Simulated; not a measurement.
**N on a Al(110) slab cut from the Fm-3m phase: a line through an energy map**

Aim: follow the energy of N on a Al(110) slab cut from the Fm-3m phase (4 atoms of substrate and one adsorbate in a 1 × 1 cell) along one coordinate, height of N5 above the plane of Al4, with the other held at position of N5 along the diagonal of the surface cell, from above Al4 = 2.47 Å.

Program: an electronic-structure code. Level of theory: DFT PBE, scalar-relativistic, plane waves, PAW. These are calculated values, not measurements.

6 further runs of the same task are left out: 6 set aside as unsound or not needed.

**1. The system as given**

Symmetry: Pmm2, No. 25, orthorhombic system. Conventional cell: a = 2.857 Å, b = 4.040 Å, c = 21.243 Å, α = 90.00°, β = 90.00°, γ = 90.00°. Al (site symmetry mm2) has 7 Al at 2.86 to 2.90 Å as nearest neighbours. Al (site symmetry mm2) has 11 Al at 2.81 to 2.88 Å as nearest neighbours. Al (site symmetry mm2) is surrounded by 1 N at 1.39 Å. Al (site symmetry mm2) is surrounded by 4 N at 2.47 Å and 7 Al at 2.81 to 2.86 Å. Around N (site symmetry mm2) lie 1 Al at 1.39 Å.

Structure file:

```
CELL_PARAMETERS angstrom
2.85676 0.00000 0.00000
0.00000 4.04007 0.00000
0.00000 0.00000 21.24328
ATOMIC_POSITIONS crystal
Al 0.50000 0.50000 0.18829
Al 0.00000 0.00000 0.25553
Al 0.50000 0.50000 0.32486
Al 0.00000 0.00000 0.38804
N 0.50000 0.50000 0.39040
```

This is the geometry of the first run shown, built on a cell relaxed beforehand with the same method.

**2. Plan of the line**

Atoms count from 1 in the order of the input.

N is moved along a line over the surface and along the normal, above a rigid substrate.

First coordinate, position of N5 along the diagonal of the surface cell, from above Al4: 8 values from 0.00 to 4.33 Å, periodic. Second coordinate, height of N5 above the plane of Al4: 8 values from 0.05 to 3.67 Å.

Nothing else is relaxed. Points are written as (first, second).

**3. Grid point (2.47 Å, 0.05 Å)**

A dipole layer in the vacuum cancels the field that periodic copies would set up if the slab's two faces differ.

Input file input.yaml:

```yaml
crystal:
  lattice:
    - [2.8567582918, 0.0, 0.0]
    - [0.0, 4.0400663207, 0.0]
    - [0.0, 0.0, 21.2432786975]
  atoms:
    - { symbol: Al, position: [0.5, 0.5, 0.1882948511] }
    - { symbol: Al, position: [0.0, 0.0, 0.2555339608] }
    - { symbol: Al, position: [0.5, 0.5, 0.3248649542] }
    - { symbol: Al, position: [0.0, 0.0, 0.3880417338] }
    - { symbol: "N", position: [0.5, 0.5, 0.3903954194], spin: 3.0 }
basis:
  ecutwfc: 420
kpoints:
  mp_grid: { grid: [9, 7, 1] }
hamiltonian:
  xc: pbe
  pseudopotentials: { kind: paw, paw: { folder: soft_1 } }
scf:
  occupations: { method: gaussian, width: 0.1 }
output:
  forces: true
  eigenvalues: true
  populations: true
magnetization:
  spin_polarized: true
efield:
  axis: 3
  dipole_correction: true
  ramp_width: 0.04
```

Command:

```
dft run input.yaml --threads 1 --pin off --max-ram 3072MiB --backend cpu --events-out ev --progress --plain --runs-dir out
```

Output, shortened:

```text
Warning: RAYON_NUM_THREADS=1 ignored (pool sized by the plan → 1); use --threads N
[...]
Pseudopotentials: kind: paw
Pseudopotential: Al, paw, valence charge 3, recommended cutoff 420 eV (normal), <dir>
Pseudopotential: N, paw, valence charge 5, recommended cutoff 420 eV (normal), <dir>
Functional definition: PBE
[...]
Crystal: 5 atoms, lattice volume = 245.179 Å³
Basis set: ecut = 420 eV, 4811 PW (Γ), exchange–correlation on 40×60×288 points (8 copies of the dense FFT grid, shifted against one another)
Bands: 15, of which v1, the nominal top of the filled ones, is band 9 counted from 1 (8 counted from 0)
Symmetry: 4 space group operations
k-points: 20 of 63
[...]
Starting moments: Σ|m| = 3 μB on 1 of 5 sites
[...]
SCF iter   1: F=—  HF=-2531.321847 eV  |F-HF|=—  |Δ(HF+E_count)|=         —  Δρ=7.59e-2 (↑1.77e-2 ↓7.59e-2)  dr2=3.06e1  dr2_m=3.45e0  M=0.275 μB ∫|m|=0.675 μB  β_m=0.30  ethr=3.10e-3  p=-0.000 e·Å  D=-4.30e-7 V/Å  ΔV_dip=0.00 eV  dr2_dipole=2.77e0  V_vac-E_F(+/−)=6.91/6.91 eV  ⟨swp⟩=9.0  [...]
spin=Collinear: LDOS preconditioning applied to the charge; magnetization (m = ρ↑ − ρ↓) channel mixes plain (no charge-response kernel on spin).
[...]
spin-set hold released at iteration 8 (site moments contracting): the magnetisation degrees of freedom join the quasi-Newton model from the next iteration; the mixer history was flushed
[...]
density mixer auto → msr1: a metal under ldos (density of states about μ 0.84 of a free-electron gas's, 20 screened modes)
[...]
WARN: the starting moments were not kept: the SCF closed with an absolute magnetisation of 9.0e-6 μB, where they sum to 3 μB in size (1 site). That is at most 0.1 of that sum. Measured as dr2_m measures the in/out step, that magnetisation stands 5.4e-12 eV from none, at or under the [...]
SCF converged after 17 iterations
Magnetization: -0.0000 μB (8.5000 up, 8.5000 down)
Absolute magnetization: 0.0000 μB (∫|ρ↑−ρ↓|, with the PAW one-centre terms)
Spin contamination: 0.0000 ħ² per cell (⟨S²⟩ above its minimum at these occupations)
Per-site moments (μB) at R_I (Å): [(3.76043363566694e-7, 1.1784127953675), (-1.1133209048242196e-6, 1.161146064962427), (-3.67954492522996e-8, 0.5742337983609257), (-1.0786327271682404e-6, 1.0207438110663447), (-3.840013622919451e-8, 0.5742337983609257)]
Free energy (F): -2527.951493 eV
[...]
E sigma→0 (E₀):  -2527.947297 eV
Entropy (-TS):   -0.008393 eV (-1.679 meV/atom)
Fermi energy:    -0.519242 eV
Dipole field:    D = -0.015943 V/Å  (p = -0.021602 e·Å, saw-weighted, corrected)
Work function:   Φ+ = 4.2537 eV   Φ− = 3.9150 eV
Levels:          The Fermi level and band energies are counted from a zero that moves with the ramp; work functions are not
[...]
--- Forces (eV/Å), atoms counted from 1 ---
  atom   1  Al     0.00000000     0.00000000     0.29226614
  atom   2  Al     0.00000000     0.00000000    -0.13810248
  atom   3  Al     0.00000000     0.00000000   -24.92360124
  atom   4  Al     0.00000000     0.00000000     0.26552459
  atom   5  N      0.00000000     0.00000000    24.50390848
[...]
--- Band table (eV; the first three rows and the last of 40) ---
  k-point 0 ↑: bands = ["-15.8841", "-10.0261", "-6.7092", "-5.4573", "-4.8067", "-3.1275", "-1.7457", "-1.5452", "-0.5270", "-0.2056", "1.8619", "1.9533", "3.1247", "3.5388", "3.6367"]
[...]
--- Löwdin populations: 5 sites ---
  site symbol       q [e]    m [muB]
     0     Al      2.9041     0.0000
     1     Al      3.0813    -0.0000
     2     Al      2.4642    -0.0000
     3     Al      2.3562    -0.0000
     4      N      5.9304    -0.0000
  spilling = 0.015520 (of n_electrons = 17.000000)
```

Wall time 24 s (1 thread of Arm Neoverse V2, shared host); peak memory 0.45 GiB.

From the log: work function 4.25 eV (top face), 3.92 eV (bottom face); dipole along +c -0.022 e·Å per cell.

**4. Point (2.47 Å, 0.56 Å)**

input.yaml, as its differences from that of step 3:

```diff
@@ -10,3 +10,3 @@
     - { symbol: Al, position: [0.0, 0.0, 0.3880417338] }
-    - { symbol: "N", position: [0.5, 0.5, 0.3903954194], spin: 3.0 }
+    - { symbol: "N", position: [0.5, 0.5, 0.414403013], spin: 3.0 }
 basis:
@@ -24,2 +24,6 @@
   populations: true
+  write_density: true
+  write_potential: true
+  elf: true
+  volumetric_format: npy
 magnetization:
```

Command:

```
dft run input.yaml --threads 1 --pin off --max-ram 3072MiB --backend cpu --events-out ev --progress --plain --runs-dir out
```

Output, shortened:

```text
[...]
WARN: The output density's exchange-correlation potential varies sharply where the density is thin. Do not read a vacuum level from v_tot or v_xc, or from such a field of the output density. On a cell that repeats whose density bears no net charge and no dipole along the vacuum's axis use [...]
SCF converged after 20 iterations
Magnetization: 0.0984 μB (8.5492 up, 8.4508 down)
Absolute magnetization: 0.1389 μB (∫|ρ↑−ρ↓|, with the PAW one-centre terms)
Spin contamination: 0.0082 ħ² per cell (⟨S²⟩ above its minimum at these occupations)
Per-site moments (μB) at R_I (Å): [(-0.003419455975074422, 1.1784127953675), (-0.0011081300367529353, 1.161146064962427), (-8.701670012559743e-5, 0.7846087990626365), (-0.0006279831666267515, 1.0463524919380072), (0.08739768119388305, 0.7846087990626365)]
Free energy (F): -2531.376498 eV
[...]
E sigma→0 (E₀):  -2531.370904 eV
Entropy (-TS):   -0.011188 eV (-2.238 meV/atom)
Fermi energy:    -0.907354 eV
Dipole field:    D = -0.071810 V/Å  (p = -0.097298 e·Å, saw-weighted, corrected)
Work function:   Φ+ = 5.4773 eV   Φ− = 3.9518 eV
Levels:          The Fermi level and band energies are counted from a zero that moves with the ramp; work functions are not
[...]
--- Forces (eV/Å), atoms counted from 1 ---
  atom   1  Al     0.00000000     0.00000000     0.22469982
  atom   2  Al     0.00000000     0.00000000     0.13853870
  atom   3  Al     0.00000000     0.00000000    -0.16585982
  atom   4  Al     0.00000000     0.00000000     1.43629873
  atom   5  N      0.00000000     0.00000000    -1.63368330
[...]
--- Band table (eV; the first three rows and the last of 40) ---
  k-point 0 ↑: bands = ["-15.2729", "-10.7004", "-7.7721", "-4.7863", "-4.3194", "-3.7936", "-2.3358", "-1.2735", "-0.9728", "-0.8182", "0.6996", "1.9592", "2.4479", "3.2313", "3.9879"]
[...]
--- Löwdin populations: 5 sites ---
  site symbol       q [e]    m [muB]
     0     Al      2.9087    -0.0077
     1     Al      3.0426    -0.0023
     2     Al      2.7093    -0.0017
     3     Al      2.4249    -0.0062
     4      N      5.6699     0.1166
  spilling = 0.014386 (of n_electrons = 17.000000)
```

Run time: 28 s. Hardware: 1 thread of Arm Neoverse V2, shared host; peak memory 0.45 GiB.

This gives work function 5.48 eV (top face), 3.95 eV (bottom face); dipole along +c -0.097 e·Å per cell.

Per atom:

```tsv
atom	moment in the atom's sphere (μB)	Löwdin electrons
Al1	0.00	2.91
Al2	0.00	3.04
Al3	0.00	2.71
Al4	0.00	2.42
N5	0.09	5.67
```

The Löwdin counts miss 0.24 of the 17 electrons, which the atomic orbitals do not span, so they are no charges.

Density in a lattice plane of the grid's cell (edges 2.86 and 21.24 Å, at 0.500 of the third edge), which holds Al and N.

Ten even steps from '0' (0.00 e/Å³) to '9' (3.22 e/Å³):
```
000000
000000
000000
000000
000000
000000
000000
000000
000000
000000
001210
015951
000000
000000
000000
000000
000000
000000
000000
000000
```
Columns run along the first of these edges and rows up along the second, over one cell in 6 and 20 even steps from the bottom left corner. Atoms in the plane (fractional): Al at (0.50, 0.19), Al at (0.50, 0.32), N at (0.50, 0.41).

ELF in the same plane.

Ten even steps from '0' (0.00) to '9' (0.89):
```
000000
000000
000000
000000
000000
000000
000000
000000
000000
001210
049994
158585
333233
663136
235653
771217
899899
346764
000000
000000
```
Columns run along the first of these edges and rows up along the second, over one cell in 6 and 20 even steps from the bottom left corner. Atoms in the plane (fractional): Al at (0.50, 0.19), Al at (0.50, 0.32), N at (0.50, 0.41).

Both are smooth fields of the valence electrons: close to the nuclei they are not physical.

Spin density (up less down) in a lattice plane of the grid's cell (edges 2.86 and 21.24 Å, at 0.500 of the third edge), which holds Al and N.

Ten even steps from '0' (0.00 e/Å³) to '9' (0.08 e/Å³):
```
000000
000000
000000
000000
000000
000000
000000
000000
000000
000000
000000
019291
000000
000000
000000
000000
000000
000000
000000
000000
```
Columns run along the first of these edges and rows up along the second, over one cell in 6 and 20 even steps from the bottom left corner. Atoms in the plane (fractional): Al at (0.50, 0.19), Al at (0.50, 0.32), N at (0.50, 0.41).

Maxima of ELF outside the ion cores: 0.89 beside N, off the lines to its neighbours, 0.7 Å from N; 0.89 beside Al, off the lines to its neighbours, 1.1 Å from Al; 0.87 on the N–Al line, 0.7 Å from N.

**5. Changing settings: ecutwfc 550 eV, mp_grid.shift [0.5, 0.5, 0.0], preconditioner resta**

input.yaml, as its differences from that of step 4:

```diff
@@ -12,5 +12,5 @@
 basis:
-  ecutwfc: 420
+  ecutwfc: "550 eV"
 kpoints:
-  mp_grid: { grid: [9, 7, 1] }
+  mp_grid: { grid: [9, 7, 1], shift: [0.5, 0.5, 0.0] }
 hamiltonian:
@@ -20,2 +20,3 @@
   occupations: { method: gaussian, width: 0.1 }
+  mixing: { preconditioner: resta }
 output:
@@ -23,7 +24,2 @@
   eigenvalues: true
-  populations: true
-  write_density: true
-  write_potential: true
-  elf: true
-  volumetric_format: npy
 magnetization:
```

Command:

```
dft run input.yaml --threads 1 --pin off --max-ram 3072MiB --backend cpu --events-out ev --progress --plain --runs-dir out
```

Output, shortened:

```text
Warning: RAYON_NUM_THREADS=1 ignored (pool sized by the plan → 1); use --threads N
[...]
[... 4 set-up lines as earlier in the session ...]
[...]
Crystal: 5 atoms, lattice volume = 245.179 Å³
Basis set: ecut = 550 eV, 7249 PW (Γ), exchange–correlation on 48×64×360 points (8 copies of the dense FFT grid, shifted against one another)
Bands: 15, of which v1, the nominal top of the filled ones, is band 9 counted from 1 (8 counted from 0)
[... 1 set-up line as earlier in the session ...]
k-points: 20 of 63
[...]
Starting moments: Σ|m| = 3 μB on 1 of 5 sites
[...]
Free energy (F): -2531.342068 eV
[...]
E sigma→0 (E₀):  -2531.334411 eV
Entropy (-TS):   -0.015314 eV (-3.063 meV/atom)
Fermi energy:    -0.872905 eV
Dipole field:    D = -0.072659 V/Å  (p = -0.098449 e·Å, saw-weighted, corrected)
Work function:   Φ+ = 5.4671 eV   Φ− = 3.9236 eV
Levels:          The Fermi level and band energies are counted from a zero that moves with the ramp; work functions are not
[...]
--- Forces (eV/Å), atoms counted from 1 ---
  atom   1  Al     0.00000000     0.00000000     0.22027185
  atom   2  Al     0.00000000     0.00000000     0.12264709
  atom   3  Al     0.00000000     0.00000000    -0.17623814
  atom   4  Al     0.00000000     0.00000000     1.49401297
  atom   5  N      0.00000000     0.00000000    -1.66069165
[...]
--- Band table (eV; the first three rows and the last of 40) ---
  k-point 0 ↑: bands = ["-15.3029", "-10.6579", "-7.7583", "-5.2058", "-4.2865", "-3.3427", "-2.9114", "-1.3186", "-1.1719", "-0.1813", "0.2858", "2.0712", "2.8936", "3.2209", "3.9297"]
[...]
```

Wall time 36 s (1 thread of Arm Neoverse V2, shared host); peak memory 0.56 GiB.

```tsv
run	ending	energy change	gap (eV)	abs. moment (μB)	force (eV/Å)	cycles	time
step 4	converged	0	0.00	0.14	1.63	20	28 s
variant	converged	+6.9 meV/atom	0.00	0.26	1.66	19	36 s
```

Changing the cutoff, k-point mesh and mixing moves the energy by +6.9 meV/atom, and the absolute moment goes from 0.14 to 0.26 μB and the largest force goes from 1.63 to 1.66 eV/Å. More than one kind of setting changed, and this run alone doesn't tell their shares apart.

**6. Grid point (2.47 Å, 1.06 Å)**

input.yaml, as its differences from that of step 4:

```diff
@@ -10,3 +10,3 @@
     - { symbol: Al, position: [0.0, 0.0, 0.3880417338] }
-    - { symbol: "N", position: [0.5, 0.5, 0.414403013], spin: 3.0 }
+    - { symbol: "N", position: [0.5, 0.5, 0.4379398694], spin: 3.0 }
 basis:
@@ -24,6 +24,2 @@
   populations: true
-  write_density: true
-  write_potential: true
-  elf: true
-  volumetric_format: npy
 magnetization:
```

Command:

```
dft run input.yaml --threads 1 --pin off --max-ram 3072MiB --backend cpu --events-out ev --progress --plain --runs-dir out
```

Output, shortened:

```text
[...]
WARN: the starting moments were not kept: the SCF closed with an absolute magnetisation of 6.6e-6 μB, where they sum to 3 μB in size (1 site). That is at most 0.1 of that sum. Measured as dr2_m measures the in/out step, that magnetisation stands 1.8e-11 eV from none, at or under the [...]
SCF converged after 26 iterations
Magnetization: 0.0000 μB (8.5000 up, 8.5000 down)
Absolute magnetization: 0.0000 μB (∫|ρ↑−ρ↓|, with the PAW one-centre terms)
Spin contamination: 0.0000 ħ² per cell (⟨S²⟩ above its minimum at these occupations)
Per-site moments (μB) at R_I (Å): [(-2.45746225416438e-8, 1.1784127953675), (-1.3138204362984378e-7, 1.161146064962427), (-7.646283408140574e-9, 0.9908587991320343), (-1.0264468929923787e-7, 1.1102612755983599), (3.9808659566536045e-6, 0.9908587991320343)]
Free energy (F): -2529.849278 eV
[...]
E sigma→0 (E₀):  -2529.841072 eV
Entropy (-TS):   -0.016413 eV (-3.283 meV/atom)
Fermi energy:    -1.240235 eV
Dipole field:    D = -0.114140 V/Å  (p = -0.154654 e·Å, saw-weighted, corrected)
Work function:   Φ+ = 6.4442 eV   Φ− = 4.0195 eV
Levels:          The Fermi level and band energies are counted from a zero that moves with the ramp; work functions are not
[...]
--- Forces (eV/Å), atoms counted from 1 ---
  atom   1  Al     0.00000000     0.00000000     0.19045095
  atom   2  Al     0.00000000     0.00000000     0.18130220
  atom   3  Al     0.00000000     0.00000000     1.07521844
  atom   4  Al     0.00000000     0.00000000     2.05669854
  atom   5  N      0.00000000     0.00000000    -3.50366980
[...]
--- Band table (eV; the first three rows and the last of 40) ---
  k-point 0 ↑: bands = ["-14.5061", "-11.2839", "-8.6265", "-5.1925", "-4.1010", "-2.7907", "-2.7376", "-2.0858", "-1.1186", "-0.5906", "-0.2402", "1.1461", "1.7216", "2.9075", "3.4722"]
[...]
--- Löwdin populations: 5 sites ---
  site symbol       q [e]    m [muB]
     0     Al      2.9341    -0.0000
     1     Al      2.9752    -0.0000
     2     Al      2.8653     0.0000
     3     Al      2.5070    -0.0000
     4      N      5.4810     0.0000
  spilling = 0.013966 (of n_electrons = 17.000000)
```

It took 32 s on 1 thread of Arm Neoverse V2, shared host; peak memory 0.45 GiB.

From the log: work function 6.44 eV (top face), 4.02 eV (bottom face); dipole along +c -0.155 e·Å per cell.

**7. Grid point (2.47 Å, 1.57 Å)**

input.yaml, as its differences from that of step 6:

```diff
@@ -10,3 +10,3 @@
     - { symbol: Al, position: [0.0, 0.0, 0.3880417338] }
-    - { symbol: "N", position: [0.5, 0.5, 0.4379398694], spin: 3.0 }
+    - { symbol: "N", position: [0.5, 0.5, 0.4619474629], spin: 3.0 }
 basis:
@@ -24,2 +24,6 @@
   populations: true
+  write_density: true
+  write_potential: true
+  elf: true
+  volumetric_format: npy
 magnetization:
```

Command:

```
dft run input.yaml --threads 1 --pin off --max-ram 3072MiB --backend cpu --events-out ev --progress --plain --runs-dir out
```

Output, shortened:

```text
[...]
WARN: The output density's exchange-correlation potential varies sharply where the density is thin. Do not read a vacuum level from v_tot or v_xc, or from such a field of the output density. On a cell that repeats whose density bears no net charge and no dipole along the vacuum's axis use [...]
SCF converged after 17 iterations
Magnetization: 1.7259 μB (9.3630 up, 7.6370 down)
Absolute magnetization: 2.1706 μB (∫|ρ↑−ρ↓|, with the PAW one-centre terms)
Spin contamination: 0.2637 ħ² per cell (⟨S²⟩ above its minimum at these occupations)
Per-site moments (μB) at R_I (Å): [(-0.005999493193191167, 1.1784127953675), (-0.010810020028697848, 1.161146064962427), (0.006872638025443468, 1.161023358603287), (-0.06294150568040299, 1.161023358603287), (1.7405298632612265, 1.1784127953675)]
Free energy (F): -2528.380576 eV
[...]
E sigma→0 (E₀):  -2528.373015 eV
Entropy (-TS):   -0.015122 eV (-3.024 meV/atom)
Fermi energy:    -1.235081 eV
Dipole field:    D = -0.110611 V/Å  (p = -0.149872 e·Å, saw-weighted, corrected)
Work function:   Φ+ = 6.3752 eV   Φ− = 4.0255 eV
Levels:          The Fermi level and band energies are counted from a zero that moves with the ramp; work functions are not
[...]
--- Forces (eV/Å), atoms counted from 1 ---
  atom   1  Al     0.00000000     0.00000000     0.28123598
  atom   2  Al     0.00000000     0.00000000    -0.22858651
  atom   3  Al     0.00000000     0.00000000     0.27719229
  atom   4  Al     0.00000000     0.00000000     1.58339563
  atom   5  N      0.00000000     0.00000000    -1.91324855
[...]
--- Band table (eV; the first three rows and the last of 40) ---
  k-point 0 ↑: bands = ["-14.9603", "-11.3860", "-8.8675", "-5.5477", "-3.7539", "-3.1736", "-2.9654", "-2.1472", "-1.4931", "-1.1598", "-0.6948", "0.4960", "1.6730", "2.9173", "2.9564"]
[...]
--- Löwdin populations: 5 sites ---
  site symbol       q [e]    m [muB]
     0     Al      2.9225    -0.0043
     1     Al      2.9719    -0.0197
     2     Al      2.9441     0.0146
     3     Al      2.6663    -0.1773
     4      N      5.2799     1.9093
  spilling = 0.012665 (of n_electrons = 17.000000)
```

It took 23 s on 1 thread of Arm Neoverse V2, shared host; peak memory 0.45 GiB.

Read from this run: work function 6.38 eV (top face), 4.03 eV (bottom face); dipole along +c -0.150 e·Å per cell.

Per atom:

```tsv
atom	moment in the atom's sphere (μB)	Löwdin electrons
Al1	-0.01	2.92
Al2	-0.01	2.97
Al3	0.01	2.94
Al4	-0.06	2.67
N5	1.74	5.28
```

The Löwdin counts miss 0.22 of the 17 electrons, which the atomic orbitals do not span, so they are no charges.

Density in a lattice plane of the grid's cell (edges 2.86 and 21.24 Å, at 0.500 of the third edge), which holds Al and N.

Values in e/Å³, 12 rows by 6 columns:
```
0.00 0.00 0.00 0.00 0.00 0.00
0.00 0.00 0.00 0.00 0.00 0.00
0.00 0.00 0.00 0.00 0.00 0.00
0.00 0.00 0.00 0.00 0.00 0.00
0.00 0.00 0.00 0.00 0.00 0.00
0.03 0.09 0.33 0.58 0.33 0.09
0.07 0.10 0.23 0.35 0.23 0.10
0.20 0.21 0.12 0.06 0.12 0.21
0.11 0.13 0.17 0.19 0.17 0.13
0.18 0.20 0.16 0.10 0.16 0.20
0.01 0.01 0.01 0.01 0.01 0.01
0.00 0.00 0.00 0.00 0.00 0.00
```
Columns run along the first of these edges and rows up along the second, over one cell in 6 and 12 even steps from the bottom left corner. Atoms in the plane (fractional): Al at (0.50, 0.19), Al at (0.50, 0.32), N at (0.50, 0.46).

ELF in the same plane.

Ten even steps from '0' (0.00) to '9' (0.85):
```
000000
000000
000000
000000
000000
000000
000000
000000
000100
049994
079597
112221
663136
563136
235653
771217
999899
346764
000000
000000
```
Columns run along the first of these edges and rows up along the second, over one cell in 6 and 20 even steps from the bottom left corner. Atoms in the plane (fractional): Al at (0.50, 0.19), Al at (0.50, 0.32), N at (0.50, 0.46).

Both are smooth fields of the valence electrons: close to the nuclei they are not physical.

Spin density (up less down) in a lattice plane of the grid's cell (edges 2.86 and 21.24 Å, at 0.500 of the third edge), which holds Al and N.

Ten even steps from '0' (-0.01 e/Å³) to '9' (1.34 e/Å³):
```
000000
000000
000000
000000
000000
000000
000000
000000
000000
001110
005950
000000
000000
000000
000000
000000
000000
000000
000000
000000
```
Columns run along the first of these edges and rows up along the second, over one cell in 6 and 20 even steps from the bottom left corner. Atoms in the plane (fractional): Al at (0.50, 0.19), Al at (0.50, 0.32), N at (0.50, 0.46).

Outside the cores ELF peaks at 0.88 beside Al, off the lines to its neighbours, 1.1 Å from Al; 0.88 beside N, off the lines to its neighbours, 0.7 Å from N; 0.87 in the shell around N, 0.7 Å from N.

(Continued in part 2 of 2.)
